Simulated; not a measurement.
# Hf2S: tests of the settings, part 3 of 4

The task, for Hf2S: relax the cell with several choices of dispersion correction.

DFT r2SCAN, scalar-relativistic, plane waves, PAW for the base; runs at other levels say so in their headings and inputs. Earlier steps stand in the parts before. Steps at another level of theory say so in their titles or inputs.

### Step 5. Relaxing with dispersion correction D4

input.yaml reads:

```yaml
crystal:
  lattice:
    - [3.3742737662, 0.0, 0.0]
    - [-1.6871368831, 2.9222068008, 0.0]
    - [0.0, 0.0, 11.71740703]
  atoms:
    - { symbol: Hf, position: [0.6666666667, 0.3333333333, 0.89981164] }
    - { symbol: Hf, position: [0.3333333333, 0.6666666667, 0.39981164] }
    - { symbol: Hf, position: [0.6666666667, 0.3333333333, 0.60018836] }
    - { symbol: Hf, position: [0.3333333333, 0.6666666667, 0.10018836] }
    - { symbol: S, position: [0.0, 0.0, 0.75] }
    - { symbol: S, position: [0.0, 0.0, 0.25] }
basis:
  ecutwfc: 500
kpoints:
  mp_grid: { grid: [12, 12, 4] }
hamiltonian:
  xc: r2scan
  dispersion: d4
scf:
  occupations: { method: gaussian, width: 0.1 }
output:
  forces: true
  stress: true
  eigenvalues: true
relax:
  adjacent_minimum: "off"
  f_tol: 0.01
  max_steps: 60
  cell: { stress_tol: 0.05 }
```

Launch:

```
dft run input.yaml --threads 1 --pin off --max-ram 2560MiB --backend cpu --events-out ev --progress --plain --runs-dir out
```

What it wrote:

```text
Warning: RAYON_NUM_THREADS=1 ignored (pool sized by the plan → 1); use --threads N
Engine: dft, aarch64-unknown-linux-gnu
Pseudopotentials: kind: paw
Pseudopotential: Hf, paw, valence charge 26, recommended cutoff 500 eV (meta_gga), Hf.paw
Pseudopotential: S, paw, valence charge 6, recommended cutoff 500 eV (meta_gga), S.paw
Functional definition: r2SCAN
  parameter k0 = 0.174
  parameter k1 = 0.065
  parameter a1 = 4.9479
  exchange = r2scan_x(k0 = k0, k1 = k1, a1 = a1)
  correlation = r2scan_c
Crystal: 6 atoms, lattice volume = 115.537 Å³
Basis set: ecut = 500 eV, 2923 PW (Γ), exchange–correlation on 100×100×360 points (64 copies of the dense FFT grid, shifted against one another)
Bands: 70, of which v1, the nominal top of the filled ones, is band 58 counted from 1 (57 counted from 0)
Symmetry: 24 space group operations
Space group: P63/mmc (ITA 194), of the structure as read, at distance tolerance 4.9e-5 Å
k-points: 57 of 576
Non-local potential: Hf, projectors of the file, l = 0: 3, l = 1: 2, l = 2: 2, l = 3: 3
Non-local potential: S, projectors of the file, l = 0: 2, l = 1: 2, l = 2: 2
PAW form: soft (Blöchl's): semilocal exchange-correlation on the pseudo side does not see the compensation charge
PAW frozen core: Hf, regenerated for the run's functional (the file was generated under x = pbe(κ = 0.804, μ = 0.2195149727645171), c = pbe(β = 0.06672455060314922))
PAW frozen core: S, regenerated for the run's functional (the file was generated under x = pbe(κ = 0.804, μ = 0.2195149727645171), c = pbe(β = 0.06672455060314922))
PAW one-centre angular grid: Hf, 974 points (default); XC on 160 Gauss nodes
PAW one-centre angular grid: S, 302 points (default); XC on 160 Gauss nodes
Initial density: superposition of atomic densities (neutral atoms: chi_scale 0, normalization atom), corrected by the library's trained network
Initial wavefunctions: pseudopotential atomic-orbital guess
Functional: x = r2scan, c = r2scan; τ floored in thin density (d = 2e-4 eV/Å³)
SCF iter   1: F=—  HF=-64751.367219 eV  |F-HF|=—  |Δ(HF+E_count)|=         —  Δρ=9.13e-3  dr2=1.14e-1  dr2_τ=1.14e-1  ethr=1.77e-3  ⟨swp⟩=5.1  Hψ=12961  notcnv=0  defer=12
preconditioner: auto → Kerker (q_TF=auto, 2.730 Å⁻¹)  [metal: Δε(μ)=0.008 eV  Ē_g=17.995 eV  σ=0.100 eV  W_gap=0.05  n_scr=52 (ndim 8)  ℏωp=35.9 eV  f_vac=0.000  D(μ)=2.72/eV (n_scr^D=6)]
SCF iter   2: F=—  HF=-64751.457113 eV  |F-HF|=—  |Δ(HF+E_count)|=   8.99e-2  Δρ=5.39e-3  dr2=5.03e-2  dr2_τ=4.28e-3  ethr=9.80e-5  ⟨swp⟩=2.0  Hψ=8307  notcnv=0  defer=300
SCF iter   3: F=—  HF=-64751.455651 eV  |F-HF|=—  |Δ(HF+E_count)|=   1.46e-3  Δρ=4.09e-3  dr2=3.42e-2  dr2_τ=7.08e-4  ethr=4.33e-5  ⟨swp⟩=2.0  Hψ=5286  notcnv=0  defer=300
SCF iter   4: F=—  HF=-64751.456487 eV  |F-HF|=—  |Δ(HF+E_count)|=   8.37e-4  Δρ=9.65e-4  dr2=4.70e-3  dr2_τ=9.06e-5  ethr=2.94e-5  ⟨swp⟩=2.0  Hψ=6084  notcnv=0  defer=300
SCF iter   5: F=—  HF=-64751.456089 eV  |F-HF|=—  |Δ(HF+E_count)|=   3.99e-4  Δρ=3.62e-4  dr2=6.74e-4  dr2_τ=7.38e-6  ethr=4.05e-6  ⟨swp⟩=2.0  Hψ=4351  notcnv=0  defer=300
SCF iter   6: F=—  HF=-64751.456026 eV  |F-HF|=—  |Δ(HF+E_count)|=   6.26e-5  Δρ=9.85e-5  dr2=1.88e-5  dr2_τ=3.57e-7  ethr=5.81e-7  ⟨swp⟩=2.0  Hψ=6085  notcnv=0  defer=300
SCF iter   7: F=—  HF=-64751.456036 eV  |F-HF|=—  |Δ(HF+E_count)|=   9.90e-6  Δρ=2.91e-5  dr2=1.20e-6  dr2_τ=2.76e-8  ethr=1.62e-8  ⟨swp⟩=2.0  Hψ=6692  notcnv=0  defer=300
SCF iter   8: F=-64751.456037 eV  HF=-64751.456037 eV  |F-HF|=1.20e-8  |Δ(HF+E_count)|=   7.66e-7  Δρ=8.23e-6  dr2=9.90e-8  dr2_τ=3.81e-9  ethr=8.62e-11  ⟨swp⟩=8.2  Hψ=21012  notcnv=0
SCF 1 converged in 8 iterations: F = -64751.456037 eV  dr2 = 9.90e-8
relax step   1: F+E_penalty+E_count = -64751.45603664 eV  Δ(F+E_penalty+E_count) = +0.000e0 eV  max|allowed force component| = 1.479e-2 eV/Å  Δτ_max = 0.0000 Å  P = +0.181 GPa  Ω = 115.537 Å³  (8 SCF iters, dr2 threshold 1.00e-7 eV, accepted)
Crystal: 6 atoms, lattice volume = 116.399 Å³
Basis set: ecut = 500 eV, 2935 PW (Γ), exchange–correlation on 100×100×360 points (64 copies of the dense FFT grid, shifted against one another)
Initial density: handed on by an earlier stage of this run
Initial wavefunctions: those handed on with the density
iter 1 solved again at ethr=1.34e-5 eV; its pass at ethr=3.10e-3 eV (dr2=1.56e-2 eV) is discarded
SCF iter   1: F=—  HF=-64751.430214 eV  |F-HF|=—  |Δ(HF+E_count)|=         —  Δρ=1.69e-3  dr2=1.47e-2  dr2_τ=3.81e-2  ethr=1.34e-5  ⟨swp⟩=2.6  Hψ=16940  notcnv=0
preconditioner: auto → Kerker (q_TF=auto, 2.727 Å⁻¹)  [metal: Δε(μ)=0.041 eV  Ē_g=17.788 eV  σ=0.100 eV  W_gap=0.22  n_scr=52 (ndim 8)  ℏωp=35.8 eV  f_vac=0.000  D(μ)=2.73/eV (n_scr^D=6)]
SCF iter   2: F=—  HF=-64751.452241 eV  |F-HF|=—  |Δ(HF+E_count)|=   2.20e-2  Δρ=9.73e-4  dr2=5.48e-3  dr2_τ=2.87e-5  ethr=1.27e-5  ⟨swp⟩=2.0  Hψ=7087  notcnv=0
SCF iter   3: F=—  HF=-64751.451378 eV  |F-HF|=—  |Δ(HF+E_count)|=   8.63e-4  Δρ=4.01e-4  dr2=9.79e-4  dr2_τ=1.77e-5  ethr=4.72e-6  ⟨swp⟩=2.0  Hψ=4537  notcnv=0
SCF iter   4: F=—  HF=-64751.451216 eV  |F-HF|=—  |Δ(HF+E_count)|=   1.62e-4  Δρ=2.65e-4  dr2=1.80e-4  dr2_τ=6.23e-6  ethr=8.44e-7  ⟨swp⟩=2.0  Hψ=6272  notcnv=0
SCF iter   5: F=—  HF=-64751.451167 eV  |F-HF|=—  |Δ(HF+E_count)|=   4.89e-5  Δρ=1.52e-4  dr2=2.67e-5  dr2_τ=2.00e-6  ethr=1.55e-7  ⟨swp⟩=2.0  Hψ=6272  notcnv=0
SCF iter   6: F=—  HF=-64751.451170 eV  |F-HF|=—  |Δ(HF+E_count)|=   3.40e-6  Δρ=3.47e-5  dr2=1.39e-6  dr2_τ=1.01e-7  ethr=2.30e-8  ⟨swp⟩=2.0  Hψ=6494  notcnv=0
SCF iter   7: F=—  HF=-64751.451172 eV  |F-HF|=—  |Δ(HF+E_count)|=   1.15e-6  Δρ=1.16e-5  dr2=1.99e-7  dr2_τ=6.84e-9  ethr=1.75e-10  ⟨swp⟩=4.1  Hψ=18768  notcnv=0
SCF iter   8: F=-64751.451172 eV  HF=-64751.451172 eV  |F-HF|=1.14e-8  |Δ(HF+E_count)|=   3.74e-8  Δρ=4.21e-6  dr2=3.06e-8  dr2_τ=1.41e-9  ethr=1.71e-10  ⟨swp⟩=4.3  Hψ=14500  notcnv=0
SCF 2 converged in 8 iterations: F = -64751.451172 eV  dr2 = 3.06e-8
relax step   2: F+E_penalty+E_count = -64751.45117166 eV  Δ(F+E_penalty+E_count) = +4.865e-3 eV  max|allowed force component| = 1.276e-1 eV/Å  Δτ_max = 0.0098 Å  P = -0.930 GPa  Ω = 116.399 Å³  energy of the carried Pulay correction = -1.032e-4 eV  (8 SCF iters, dr2 threshold 2.03e-7 eV, rejected (line search))
Crystal: 6 atoms, lattice volume = 115.660 Å³
iter 1 solved again at ethr=9.36e-6 eV; its pass at ethr=3.10e-3 eV (dr2=1.09e-2 eV) is discarded
SCF iter   1: F=—  HF=-64751.439191 eV  |F-HF|=—  |Δ(HF+E_count)|=         —  Δρ=1.43e-3  dr2=1.02e-2  dr2_τ=2.91e-2  ethr=9.36e-6  ⟨swp⟩=2.2  Hψ=15596  notcnv=0
preconditioner: auto → Kerker (q_TF=auto, 2.730 Å⁻¹)  [metal: Δε(μ)=0.013 eV  Ē_g=17.776 eV  σ=0.100 eV  W_gap=0.07  n_scr=52 (ndim 8)  ℏωp=35.9 eV  f_vac=0.000  D(μ)=2.66/eV (n_scr^D=6)]
SCF iter   2: F=—  HF=-64751.456972 eV  |F-HF|=—  |Δ(HF+E_count)|=   1.78e-2  Δρ=8.55e-4  dr2=4.17e-3  dr2_τ=1.94e-5  ethr=8.78e-6  ⟨swp⟩=2.0  Hψ=7228  notcnv=0
SCF iter   3: F=—  HF=-64751.456297 eV  |F-HF|=—  |Δ(HF+E_count)|=   6.75e-4  Δρ=3.65e-4  dr2=6.22e-4  dr2_τ=2.26e-5  ethr=3.59e-6  ⟨swp⟩=2.2  Hψ=5026  notcnv=0
SCF iter   4: F=—  HF=-64751.456165 eV  |F-HF|=—  |Δ(HF+E_count)|=   1.31e-4  Δρ=2.44e-4  dr2=1.62e-4  dr2_τ=5.80e-6  ethr=5.36e-7  ⟨swp⟩=2.0  Hψ=6267  notcnv=0
SCF iter   5: F=—  HF=-64751.456142 eV  |F-HF|=—  |Δ(HF+E_count)|=   2.33e-5  Δρ=1.37e-4  dr2=1.99e-5  dr2_τ=1.61e-6  ethr=1.40e-7  ⟨swp⟩=2.0  Hψ=6271  notcnv=0
SCF iter   6: F=—  HF=-64751.456143 eV  |F-HF|=—  |Δ(HF+E_count)|=   1.08e-6  Δρ=3.23e-5  dr2=1.19e-6  dr2_τ=5.70e-8  ethr=1.72e-8  ⟨swp⟩=2.0  Hψ=6562  notcnv=0
SCF iter   7: F=—  HF=-64751.456144 eV  |F-HF|=—  |Δ(HF+E_count)|=   6.81e-7  Δρ=9.63e-6  dr2=1.48e-7  dr2_τ=4.02e-9  ethr=1.02e-9  ⟨swp⟩=2.0  Hψ=7296  notcnv=0
SCF iter   8: F=—  HF=-64751.456144 eV  |F-HF|=—  |Δ(HF+E_count)|=   2.43e-8  Δρ=3.45e-6  dr2=2.03e-8  dr2_τ=1.42e-9  ethr=1.27e-10  ⟨swp⟩=2.0  Hψ=6580  notcnv=0
SCF iter   9: F=—  HF=-64751.456144 eV  |F-HF|=—  |Δ(HF+E_count)|=   4.89e-9  Δρ=1.39e-6  dr2=2.29e-9  dr2_τ=1.81e-10  ethr=1.75e-11  ⟨swp⟩=2.0  Hψ=7221  notcnv=0
SCF iter  10: F=—  HF=-64751.456144 eV  |F-HF|=—  |Δ(HF+E_count)|=  4.22e-10  Δρ=3.49e-7  dr2=1.54e-10  dr2_τ=4.56e-12  ethr=1.98e-12  ⟨swp⟩=2.0  Hψ=7296  notcnv=0
SCF iter  11: F=-64751.456144 eV  HF=-64751.456144 eV  |F-HF|=1.46e-11  |Δ(HF+E_count)|=    0.00e0  Δρ=8.70e-8  dr2=8.74e-12  dr2_τ=1.87e-12  ethr=1.00e-12  ⟨swp⟩=4.6  Hψ=14582  notcnv=0
SCF 3 converged in 11 iterations: F = -64751.456144 eV  dr2 = 8.74e-12
relax step   3: F+E_penalty+E_count = -64751.45614384 eV  Δ(F+E_penalty+E_count) = -1.072e-4 eV  max|allowed force component| = 3.525e-3 eV/Å  Δτ_max = 0.0012 Å  P = +0.017 GPa  Ω = 115.660 Å³  energy of the carried Pulay correction = -1.475e-5 eV  (11 SCF iters, accepted)
Initial wavefunctions: pseudopotential atomic-orbital guess (no wavefunctions were taken with the density)
iter 1 solved again at ethr=8.31e-8 eV; its pass at ethr=3.10e-3 eV (dr2=9.64e-5 eV) is discarded
SCF iter   1: F=—  HF=-64751.456157 eV  |F-HF|=—  |Δ(HF+E_count)|=         —  Δρ=9.55e-7  dr2=2.14e-10  dr2_τ=6.15e-10  ethr=8.31e-8  ⟨swp⟩=3.4  Hψ=24240  notcnv=0
eigensolver tolerance schedule: the retry pair's looser diagonalisation over-reported the residual by 450177.67 of it (diagonalisation noise at an unbounded share of the residual, at the tolerance the schedule requests for it); recorded, not acted on — ethr = c·dr2/N_el stays at c = 1.0e-1
preconditioner: auto → Kerker (q_TF=auto, 2.730 Å⁻¹)  [metal: Δε(μ)=0.007 eV  Ē_g=17.779 eV  σ=0.100 eV  W_gap=0.04  n_scr=52 (ndim 8)  ℏωp=35.9 eV  f_vac=0.000  D(μ)=2.70/eV (n_scr^D=6)]
SCF iter   2: F=—  HF=-64751.456157 eV  |F-HF|=—  |Δ(HF+E_count)|=   4.55e-7  Δρ=4.68e-7  dr2=5.75e-11  dr2_τ=6.43e-11  ethr=1.00e-12  ⟨swp⟩=5.3  Hψ=24344  notcnv=0
SCF iter   3: F=-64751.456157 eV  HF=-64751.456157 eV  |F-HF|=4.37e-11  |Δ(HF+E_count)|=  1.02e-10  Δρ=3.10e-7  dr2=2.41e-11  dr2_τ=2.00e-11  ethr=1.00e-12  ⟨swp⟩=4.0  Hψ=12696  notcnv=0
SCF 4 converged in 3 iterations: F = -64751.456157 eV  dr2 = 2.41e-11
relax step   4: F+E_penalty+E_count = -64751.45615681 eV  Δ(F+E_penalty+E_count) = -1.297e-5 eV  max|allowed force component| = 3.524e-3 eV/Å  Δτ_max = 0.0000 Å  P = +0.017 GPa  Ω = 115.660 Å³  stress off target by 1.86e-2 GPa  SCF on the basis re-selected at this cell (its energy is not comparable with the rows above)  (3 SCF iters)
basis re-selected at this cell: Δ(F+E_penalty+E_count) = -1.297e-5 eV, ΔP = +0.000 GPa vs the last step (what re-selecting the basis moved, of the pressure what is left beyond the Pulay correction that the steps carried, after the strain that the cell walked since its last selection, with what the two solves' SCF thresholds leave and, on support functions, any second-order correction that the steps lacked; it is no measure of the basis error at this ecutwfc). This SCF's stress stands 1.86e-2 GPa from its target on what of the cell is left free (relax.cell.stress_tol is 5.00e-2 GPa) and its largest allowed force component is 3.52e-3 eV/Å (relax.f_tol is 1.00e-2 eV/Å): within both
SCF converged after 3 iterations
Free energy (F): -64751.456157 eV
Harris-Foulkes:  -64751.456157 eV  (|F-HF|=4.37e-11)
Internal energy: -64751.442678 eV  (E = F + TS)
E sigma→0 (E₀):  -64751.449417 eV
Entropy (-TS):   -0.013479 eV (-2.247 meV/atom)
Fermi energy:    18.571167 eV
--- Per-component energies (eV) ---
  E_band       = 7.263157
  E_kinetic    = 1913.324368
  E_local      = -22274.750385  (includes V_loc(G=0)·N_el)
  E_nonlocal   = -4939.542276
  E_hartree    = 10464.394002
  E_xc         = -1319.662815
  E_vxc        = -1364.992232  (∫ρ·V_xc dr)
  E_paw        = -29025.692649  (= ΣΔE_a)
  E_vpaw       = 5678.481053  (= ΣTr[D̂ρ^β])
  E_aug_tail   = -0.000002  (compensation charges beyond the density's cutoff)
  E_vtau       = 65.954963  (kinetic-family band-sum trace: ∫τ·v_τ [+ j·A + Jᵃ·Aᵃ] dr)
  E_ewald      = -19570.022898
  E_disp       = -0.556575  (pairwise vdW)
  E_core_change = 1.066554  (= ΣΔE_core)
  E_smearing   = -0.013479  (= −TS)
  E_closure    = 0.000000  (closes the sum)
  Σ components = -64751.456157   (vs F -64751.456157, Δ=0.00e0)
--- Forces (eV/Å), atoms counted from 1 ---
  atom   1  Hf     0.00000000     0.00000000     0.00352426
  atom   2  Hf    -0.00000000    -0.00000000     0.00352426
  atom   3  Hf     0.00000000     0.00000000    -0.00352426
  atom   4  Hf    -0.00000000    -0.00000000    -0.00352426
  atom   5  S     -0.00000000    -0.00000000    -0.00000000
  atom   6  S     -0.00000000     0.00000000     0.00000000
  max |Σ_I F_I| component: 4.16e-17 eV/Å
--- Stress (GPa, compression-positive) ---
        0.018576      -0.000000      -0.000000
       -0.000000       0.018576       0.000000
       -0.000000       0.000000       0.013793
  P = ⅓ Tr σ = 0.0170 GPa (0.170 kbar)
--- Band table (eV; the first three rows and the last of 57) ---
  k-point 0: bands = ["-45.6152", "-45.6121", "-45.5648", "-45.5616", "-14.0102", "-13.8914", "-13.5402", "-13.4664", "-13.4664", "-13.4569", "-13.4569", "-13.4100", "-13.3635", "-13.3635", "-13.3538", "-13.3538", "2.1905", "2.3106", "5.9460", "5.9525", "5.9525", "5.9581", "5.9658", "5.9658", "5.9665", "5.9665", "5.9723", "5.9723", "5.9757", "5.9785", "5.9851", "5.9958", "5.9973", "5.9973", "5.9984", "5.9995", "6.0008", "6.0008", "6.0065", "6.0065", "6.0121", "6.0121", "6.0403", "6.0404", "6.0443", "6.0443", "10.1695", "11.1423", "13.5959", "14.7037", "14.7037", "14.8859", "14.8859", "15.2931", "16.6125", "18.2189", "18.5434", "18.9743", "18.9743", "19.0780", "19.0780", "19.3799", "19.3799", "20.5631", "20.5631", "21.1878", "21.3757", "21.3757", "21.9343", "21.9343"]
  k-point 1: bands = ["-45.6148", "-45.6125", "-45.5643", "-45.5621", "-13.9962", "-13.9137", "-13.5162", "-13.4651", "-13.4651", "-13.4584", "-13.4584", "-13.4256", "-13.3620", "-13.3620", "-13.3551", "-13.3551", "2.2077", "2.2926", "5.9472", "5.9539", "5.9539", "5.9553", "5.9626", "5.9626", "5.9679", "5.9679", "5.9715", "5.9715", "5.9765", "5.9798", "5.9849", "5.9930", "5.9996", "5.9997", "5.9997", "6.0007", "6.0016", "6.0016", "6.0061", "6.0061", "6.0105", "6.0105", "6.0403", "6.0404", "6.0443", "6.0443", "10.2796", "10.9487", "13.8682", "14.7288", "14.7288", "14.8575", "14.8575", "15.0307", "16.7799", "17.6949", "18.9173", "18.9173", "19.0164", "19.0164", "19.1698", "19.6352", "19.6352", "20.6269", "20.6269", "20.7402", "21.0578", "21.0578", "21.7078", "21.7078"]
  k-point 2: bands = ["-45.6137", "-45.6137", "-45.5632", "-45.5632", "-13.9588", "-13.9588", "-13.4671", "-13.4671", "-13.4618", "-13.4618", "-13.4618", "-13.4618", "-13.3584", "-13.3584", "-13.3584", "-13.3584", "2.2497", "2.2497", "5.9505", "5.9505", "5.9577", "5.9577", "5.9577", "5.9577", "5.9697", "5.9697", "5.9697", "5.9697", "5.9786", "5.9786", "5.9883", "5.9883", "6.0011", "6.0011", "6.0027", "6.0027", "6.0027", "6.0027", "6.0068", "6.0068", "6.0068", "6.0068", "6.0404", "6.0404", "6.0443", "6.0443", "10.5775", "10.5775", "14.4556", "14.4556", "14.7916", "14.7916", "14.7916", "14.7916", "17.1669", "17.1669", "18.9241", "18.9241", "18.9241", "18.9241", "19.9766", "19.9766", "20.1688", "20.1688", "20.1688", "20.1688", "21.2642", "21.2642", "21.2642", "21.2642"]
  k-point 56: bands = ["-45.5686", "-45.5686", "-45.5657", "-45.5657", "-13.8357", "-13.8357", "-13.7985", "-13.7985", "-13.7715", "-13.7715", "-13.5717", "-13.5717", "-13.4994", "-13.4994", "-13.4547", "-13.4547", "3.4995", "3.4995", "5.9626", "5.9626", "5.9726", "5.9726", "5.9736", "5.9736", "5.9762", "5.9762", "5.9836", "5.9836", "5.9859", "5.9859", "5.9907", "5.9907", "5.9924", "5.9924", "5.9969", "5.9969", "6.0054", "6.0054", "6.0070", "6.0070", "6.0273", "6.0273", "6.0275", "6.0275", "6.0478", "6.0478", "11.6391", "11.6391", "11.8049", "11.8049", "12.4924", "12.4924", "16.6104", "16.6104", "17.0599", "17.0599", "17.4997", "17.4997", "18.7615", "18.7615", "20.8540", "20.8540", "21.4367", "21.4367", "21.9061", "21.9061", "22.6733", "22.6733", "22.8304", "22.8304"]
--- Relaxed structure (3 steps of the walk, 2 accepted, 1 SCFs on fresh bases) ---
  F+E_penalty+E_count = -64751.45615681 eV   max|allowed force component| = 3.524e-3 eV/Å   (the final SCF, on the basis selected at the relaxed cell)
  cell:  # Å, volume = 115.6603 Å³
    - [3.3748370076895653, 1.779038218703069e-34, -8.895191093515345e-35]
    - [-1.6874185038447826, 2.9226945822910224, 4.447595546757673e-35]
    - [-3.0889187385250887e-34, 0.0, 11.72594897760046]
  atoms:
    - { symbol: Hf, position: [0.6666666666666666, 0.3333333333333333, 0.8997128781215568] }
    - { symbol: Hf, position: [0.3333333333333333, 0.6666666666666666, 0.39971287812155676] }
    - { symbol: Hf, position: [0.6666666666666666, 0.3333333333333333, 0.6002871218784434] }
    - { symbol: Hf, position: [0.3333333333333333, 0.6666666666666666, 0.10028712187844331] }
    - { symbol: S, position: [-1.4630171051819627e-35, -8.970633583447381e-35, 0.75] }
    - { symbol: S, position: [-4.0908322302564256e-35, 8.604485273918915e-35, 0.25] }
```

It took 4.7 min on 1 thread of Arm Neoverse V1, shared host; peak memory 0.87 GiB.

The steps of the relaxation:

```
step  energy from step 1 (eV/cell)  largest force component (eV/Å)  pressure (GPa)  volume (Å³)
   1                        0.0000                          0.0148            0.18       115.54
   2                        0.0049                          0.1276           -0.93       116.40
   3                       -0.0001                          0.0035            0.02       115.66
   4                       -0.0001                          0.0035            0.02       115.66
```

Step 1 is the start. Step 4 repeats the geometry before it on a plane-wave basis chosen anew for that cell, so its energy need not be comparable with the rows above. Step 2 was tried and not accepted.

|  | before | after | change |
| --- | --- | --- | --- |
| a (Å) | 3.374 | 3.375 | 0.0 % |
| b (Å) | 3.374 | 3.375 | 0.0 % |
| c (Å) | 11.717 | 11.726 | +0.1 % |
| volume (Å³/atom) | 19.26 | 19.28 | +0.1 % |
| shortest distance (Å) | 2.622 | 2.623 | 0.0 % |
| space group (0.01 Å) | P6_3/mmc | P6_3/mmc | same |

Forces and stress were held to the start's 24 operations: a distortion of lower symmetry was not tested.

This run gives -10791.9082 eV/atom at zero smearing, volume 19.28 Å³/atom and no gap on the mesh.

[end of part 3 of 4]
